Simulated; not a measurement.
# TiAl: stress in a strained cell

TiAl is deformed so: zz strain of +2 %. What stress and forces result, by LAPW, PAW and all-electron datasets made for the crystal?

Computed with an electronic-structure code (DFT PBEsol, scalar-relativistic, unless a step's input says otherwise).

**1. The starting structure**

Symmetry: P4/mmm, No. 123, tetragonal system. The conventional cell has a = 2.837 Å, b = 2.837 Å, c = 4.059 Å, α = 90.00°, β = 90.00°, γ = 90.00°. Ti (site symmetry 4/mmm) is surrounded by 4 Ti at 2.84 Å and 8 Al at 2.85 Å. Al (site symmetry 4/mmm) has 4 Al at 2.84 Å and 8 Ti at 2.85 Å as nearest neighbours.

Structure file:

```
CELL_PARAMETERS angstrom
2.83730 0.00000 0.00000
0.00000 2.83730 0.00000
0.00000 0.00000 4.05910
ATOMIC_POSITIONS crystal
Ti 0.00000 0.00000 0.00000
Al 0.50000 0.50000 0.50000
```

Atoms are numbered in the order of the input: Ti1, Al2.

**2. After the deformation**

Space group P4/mmm before, P4/mmm after.

**3. Full-potential LAPW**

File input.yaml:

```yaml
crystal:
  lattice:
    - [2.8373, 0.0, 0.0]
    - [0.0, 2.8373, 0.0]
    - [0.0, 0.0, 4.140282]
  atoms:
    - { symbol: Ti, position: [0.0, 0.0, 0.0] }
    - { symbol: Al, position: [0.5, 0.5, 0.5] }
kpoints:
  mp_grid: { grid: [12, 12, 8] }
  band_path:
    path:
      - [0.0, 0.0, 0.0]
      - [0.0, 0.5, 0.0]
      - [0.5, 0.5, 0.0]
      - [0.0, 0.0, 0.0]
      - [0.0, 0.0, 0.5]
      - [0.0, 0.5, 0.5]
      - [0.5, 0.5, 0.5]
      - [0.0, 0.0, 0.5]
      - [0.0, 0.5, 0.0]
    npoints: 5
scf:
  occupations: { method: fermi_dirac, width: 0.05 }
hamiltonian:
  xc: pbesol
  pseudopotentials: { kind: all_electron, lapw: { basis_error: 0.001 } }
output:
  forces: true
  stress: true
  eigenvalues: true
```

On the command line:

```sh
$ dft run input.yaml --threads 1 --pin off --max-ram 3072MiB --backend cpu --events-out ev --progress --plain --runs-dir out
```

What it wrote (excerpt; [...] marks lines left out):

```text
LAPW: plane waves up to 7.755 Å⁻¹, error target 1.0e-3 eV per atom; small_component_spin mean_spin; Al in spheres of 1.419 Å, 11 of its electrons in bands, Dirac shells []; Ti in spheres of 1.419 Å, 12 of its electrons in bands, Dirac shells []
[...]
Pseudopotentials: kind: all_electron
Pseudopotential: Ti, LAPW, valence charge 12, Koelling and Harmon's equation, gaussian nucleus
Pseudopotential: Al, LAPW, valence charge 11, Koelling and Harmon's equation, gaussian nucleus
Functional definition: PBEsol
[...]
Crystal: 2 atoms, lattice volume = 33.330 Å³
Basis set: ecut = 229.10313441053654 eV, 263 PW (Γ), exchange–correlation at level 2
Bands: 16, of which v1, the nominal top of the filled ones, is band 12 counted from 1 (11 counted from 0)
Symmetry: 16 space group operations
Space group: P4/mmm (ITA 123), of the structure as read, at distance tolerance 3.2e-5 Å
k-points: 140 of 1152
[...]
SCF iter   1: F=—  HF=-29803.142780 eV  |F-HF|=—  |Δ(HF+E_count)|=         —  Δρ=2.04e-2  dr2=1.78e-1  ethr=7.72e-4  ⟨swp⟩=2.8  Hψ=15929  notcnv=0
[...]
the basis was enlarged: its passes take 253.3 KiB over the memory plan, 1 of 1 planned eigensolver slots
[...]
SCF iter   8: F=-29802.948000 eV  HF=-29802.948000 eV  |F-HF|=2.80e-9  |Δ(HF+E_count)|=   2.24e-8  Δρ=1.72e-6  dr2=1.92e-9  ethr=4.86e-10  ⟨swp⟩=2.0  Hψ=6416  notcnv=0
[...]
NSCF: frozen V_eff on 41 k-points
SCF converged after 8 iterations
Free energy (F): -29802.948000 eV
[...]
E sigma→0 (E₀):  -29802.940693 eV
Entropy (-TS):   -0.014614 eV (-7.307 meV/atom)
Fermi energy:    11.663488 eV
[...]
--- Forces (eV/Å), atoms counted from 1 ---
  atom   1  Ti     0.00000000     0.00000000     0.00000000
  atom   2  Al     0.00000000    -0.00000000     0.00000000
[...]
--- Stress (GPa, compression-positive) ---
       -5.524449       0.000000       0.000000
        0.000000      -5.524449       0.000000
        0.000000       0.000000      -6.841171
  P = ⅓ Tr σ = -5.9634 GPa (-59.634 kbar)
--- Band table (eV; the first three rows and the last of 140) ---
  k-point 0: bands = ["-90.4478", "-52.1300", "-52.1300", "-52.0946", "-44.7560", "-21.2526", "-20.8262", "-20.8262", "2.7642", "9.8096", "10.8651", "11.1724", "13.7902", "13.7902", "14.8850", "17.5112"]
[...]
```

Wall time 33 s (1 thread of Arm Neoverse N1, shared host); peak memory 0.43 GiB.

In short: pressure -5.96 GPa; no gap.

**4. Frozen-core PAW**

File input.yaml:

```yaml
crystal:
  lattice:
    - [2.8373, 0.0, 0.0]
    - [0.0, 2.8373, 0.0]
    - [0.0, 0.0, 4.140282]
  atoms:
    - { symbol: Ti, position: [0.0, 0.0, 0.0] }
    - { symbol: Al, position: [0.5, 0.5, 0.5] }
kpoints:
  mp_grid: { grid: [12, 12, 8] }
scf:
  occupations: { method: fermi_dirac, width: 0.05 }
hamiltonian:
  xc: pbesol
  pseudopotentials: { kind: paw }
output:
  forces: true
  stress: true
  eigenvalues: true
  efg: { contact_densities: true }
```

On the command line:

```sh
$ dft run input.yaml --threads 1 --pin off --max-ram 3072MiB --backend cpu --events-out ev --progress --plain --runs-dir out
```

What it wrote (excerpt; [...] marks lines left out):

```text
[...]
Pseudopotentials: kind: paw
Pseudopotential: Ti, paw, valence charge 12, recommended cutoff 420 eV (normal)
Pseudopotential: Al, paw, valence charge 3, recommended cutoff 420 eV (normal)
[... 1 set-up line as earlier in the session ...]
[...]
Crystal: 2 atoms, lattice volume = 33.330 Å³
Basis set: ecut = 420 eV, 673 PW (Γ), exchange–correlation on 40×40×60 points (8 copies of the dense FFT grid, shifted against one another)
Bands: 12, of which v1, the nominal top of the filled ones, is band 8 counted from 1 (7 counted from 0)
[... 2 set-up lines as earlier in the session ...]
k-points: 140 of 1152
[...]
SCF iter   1: F=—  HF=-2999.241134 eV  |F-HF|=—  |Δ(HF+E_count)|=         —  Δρ=4.52e-3  dr2=4.12e-3  ethr=1.77e-3  ⟨swp⟩=5.0  Hψ=8527  notcnv=0
[...]
Fermi energy:    10.521567 eV
[...]
--- Forces (eV/Å), atoms counted from 1 ---
  atom   1  Ti    -0.00000000     0.00000000     0.00000000
  atom   2  Al     0.00000000     0.00000000     0.00000000
[...]
--- Stress (GPa, compression-positive) ---
       -5.493133       0.000000       0.000000
        0.000000      -5.493133       0.000000
        0.000000       0.000000      -6.814745
  P = ⅓ Tr σ = -5.9337 GPa (-59.337 kbar)
--- PAW observables at the nuclei: V_zz in 10²¹ V/m², potentials from the cell's mean, atoms counted from 1 ---
  atom   1  Ti V_zz =    +2.539998   η = 0.0000   by run symmetry: allowed
            electrostatic potential = -2528.912878 V   contact ρ = 56639.255894 e/Å³
  atom   2  Al V_zz =    -2.230403   η = 0.0000   by run symmetry: allowed
            electrostatic potential = -1232.503626 V   contact ρ = 10043.216654 e/Å³
--- Band table (eV; the first three rows and the last of 140) ---
  k-point 0: bands = ["-45.8978", "-22.3947", "-21.9662", "-21.9662", "1.6259", "8.6668", "9.7240", "10.0330", "12.6476", "12.6476", "13.7444", "16.3649"]
[...]
```

It took 6.4 s on 1 thread of Arm Neoverse N1, shared host; peak memory 0.36 GiB.

In short: pressure -5.93 GPa; no gap; Vzz Ti1 2.54 (η = 0.00), Al2 -2.23 (η = 0.00) (10²¹ V/m²).

**5. Datasets made for this crystal**

input.yaml, as its differences from that of step 4:

```diff
@@ -14,3 +14,3 @@
   xc: pbesol
-  pseudopotentials: { kind: paw }
+  pseudopotentials: { kind: all_electron, datasets: crystal }
 output:
```

On the command line:

```sh
$ dft run input.yaml --threads 1 --pin off --max-ram 3072MiB --backend cpu --events-out ev --progress --plain --runs-dir out
```

What it wrote (excerpt; [...] marks lines left out):

```text
[...]
[... 1 set-up line as earlier in the session ...]
Pseudopotential: Ti, paw, valence charge 12, recommended cutoff 220 eV (normal), Koelling and Harmon's equation, gaussian nucleus
Pseudopotential: Al, paw, valence charge 3, recommended cutoff 220 eV (normal), Koelling and Harmon's equation, gaussian nucleus
[... 1 set-up line as earlier in the session ...]
[...]
Crystal: 2 atoms, lattice volume = 33.330 Å³
Basis set: ecut = 220 eV, 239 PW (Γ), exchange–correlation on 30×30×48 points (8 copies of the dense FFT grid, shifted against one another)
Bands: 8, of which v1, the nominal top of the filled ones, is band 4 counted from 1 (3 counted from 0)
[... 2 set-up lines as earlier in the session ...]
k-points: 140 of 1152
[...]
--- Forces (eV/Å), atoms counted from 1 ---
  atom   1  Ti     0.00000000    -0.00000000     0.00000000
  atom   2  Al     0.00000000     0.00000000     0.00000000
[...]
--- Stress (GPa, compression-positive) ---
       -5.523640       0.000000       0.000000
        0.000000      -5.523640       0.000000
        0.000000       0.000000      -6.840776
  P = ⅓ Tr σ = -5.9627 GPa (-59.627 kbar)
  It holds what live shells' own plane waves past their cutoff add
--- PAW observables at the nuclei: V_zz in 10²¹ V/m², potentials from the cell's mean, atoms counted from 1 ---
  atom   1  Ti V_zz =    +2.661572   η = 0.0000   by run symmetry: allowed
            electrostatic potential = -2527.504165 V   contact ρ = 56686.159739 e/Å³
  atom   2  Al V_zz =    -2.249056   η = 0.0000   by run symmetry: allowed
            electrostatic potential = -1230.989154 V   contact ρ = 10049.293990 e/Å³
--- Band table (eV; the first three rows and the last of 140) ---
  k-point 0: bands = ["2.7643", "9.8096", "10.8650", "11.1724", "13.7902", "13.7902", "14.8849"]
[...]
```

It took 12 s on 1 thread of Arm Neoverse N1, shared host; peak memory 0.42 GiB.

Result: pressure -5.96 GPa; no gap; Vzz Ti1 2.66 (η = 0.00), Al2 -2.25 (η = 0.00) (10²¹ V/m²).

**6. Side by side**

Stress (GPa, compression positive):

```
          method     xx     yy     zz    yz    xz    xy
            LAPW  -5.52  -5.52  -6.84  0.00  0.00  0.00
             PAW  -5.49  -5.49  -6.81  0.00  0.00  0.00
crystal datasets  -5.52  -5.52  -6.84  0.00  0.00  0.00
```

```
          method  pressure (GPa)  Vzz Ti1 (10²¹ V/m²)  Vzz Al2 (10²¹ V/m²)  SCF cycles, all passes
            LAPW           -5.96                    –                    –                       8
             PAW           -5.93                 2.54                -2.23                       6
crystal datasets           -5.96                 2.66                -2.25                       9
```

**7. Outcome**

| quantity | value |
| --- | --- |
| pressure | LAPW -5.96, PAW -5.93, crystal datasets -5.96 GPa |
| largest shear or deviatoric stress (LAPW) | 0.88 GPa |

What this shows: The largest part of the stress beyond the pressure is 0.88 GPa in size, in the zz component; the atoms are carried along and not relaxed. No run of the undeformed cell stands beside it, so the pressure holds what the given cell had before the change. PAW: stress within 0.03 GPa of LAPW. Crystal datasets: stress within 0.01 GPa of LAPW.
